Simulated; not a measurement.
# CoSn2: further runs on the relaxed cell, part 2 of 4

Aim: for CoSn2, relax it again with other functionals.

DFT PBE, scalar-relativistic, plane waves, PAW. Steps at another level of theory say so in their titles or inputs.

## 3. Changed: ecutrho_ratio 9

File input.yaml:

```yaml
crystal:
  lattice:
    - [-3.1395513679, 3.1395513679, 2.6990469663]
    - [3.1395513679, -3.1395513679, 2.6990469663]
    - [3.1395513679, 3.1395513679, -2.6990469663]
  atoms:
    - { symbol: Co, position: [0.25, 0.25, 0.0] }
    - { symbol: Co, position: [0.75, 0.75, 0.0] }
    - { symbol: Sn, position: [0.6662898108, 0.1662898108, 0.8325796216] }
    - { symbol: Sn, position: [0.1662898108, 0.3337101892, 0.5] }
    - { symbol: Sn, position: [0.3337101892, 0.8337101892, 0.1674203784] }
    - { symbol: Sn, position: [0.8337101892, 0.6662898108, 0.5] }
basis:
  ecutwfc: 420
  ecutrho_ratio: 9
kpoints:
  mp_grid: { grid: [8, 8, 8] }
hamiltonian:
  xc: pbesol
scf:
  occupations: { method: gaussian, width: 0.1 }
output:
  forces: true
  eigenvalues: true
  stress: true
```

The run is started by

```sh
$ dft run input.yaml --threads 1 --pin off --max-ram 2560MiB --backend cpu --events-out ev --progress --plain --runs-dir out
```

Log (excerpt; [...] marks lines left out):

```text
Warning: RAYON_NUM_THREADS=1 ignored (pool sized by the plan → 1); use --threads N
[...]
Pseudopotentials: kind: paw
Pseudopotential: Co, paw, valence charge 17, recommended cutoff 420 eV (normal), Co.paw
Pseudopotential: Sn, paw, valence charge 14, recommended cutoff 420 eV (normal), Sn.paw
Functional definition: PBEsol
[...]
Crystal: 6 atoms, lattice volume = 106.416 Å³
[...]
  atom   3  Sn     0.00263922     0.00263922     0.00000000
  atom   4  Sn    -0.00263922     0.00263922     0.00000000
  atom   5  Sn    -0.00263922    -0.00263922     0.00000000
  atom   6  Sn     0.00263922    -0.00263922     0.00000000
[...]
--- Stress (GPa, compression-positive) ---
        0.015890      -0.000000       0.000000
       -0.000000       0.015890       0.000000
       -0.000000       0.000000      -0.019609
  P = ⅓ Tr σ = 0.0041 GPa (0.041 kbar)
--- Band table (eV; the first three rows and the last of 59) ---
[...]
```

Run time: 11 s. Hardware: 1 thread of Intel Xeon 6975P-C (Granite Rapids), shared host; peak memory 0.66 GiB.

| run | ending | energy change | pressure (GPa) | gap (eV) | force (eV/Å) | cycles | time |
| --- | --- | --- | --- | --- | --- | --- | --- |
| step 2 | converged | 0 | 0.0 | 0.00 | 0.00 | - | 58 s |
| variant | converged | 0.0 meV/atom | 0.0 | 0.00 | 0.00 | 7 | 11 s |

Changing the numerical grids leaves the energy as it was (0.0 meV/atom).

(Continued in part 3 of 4.)
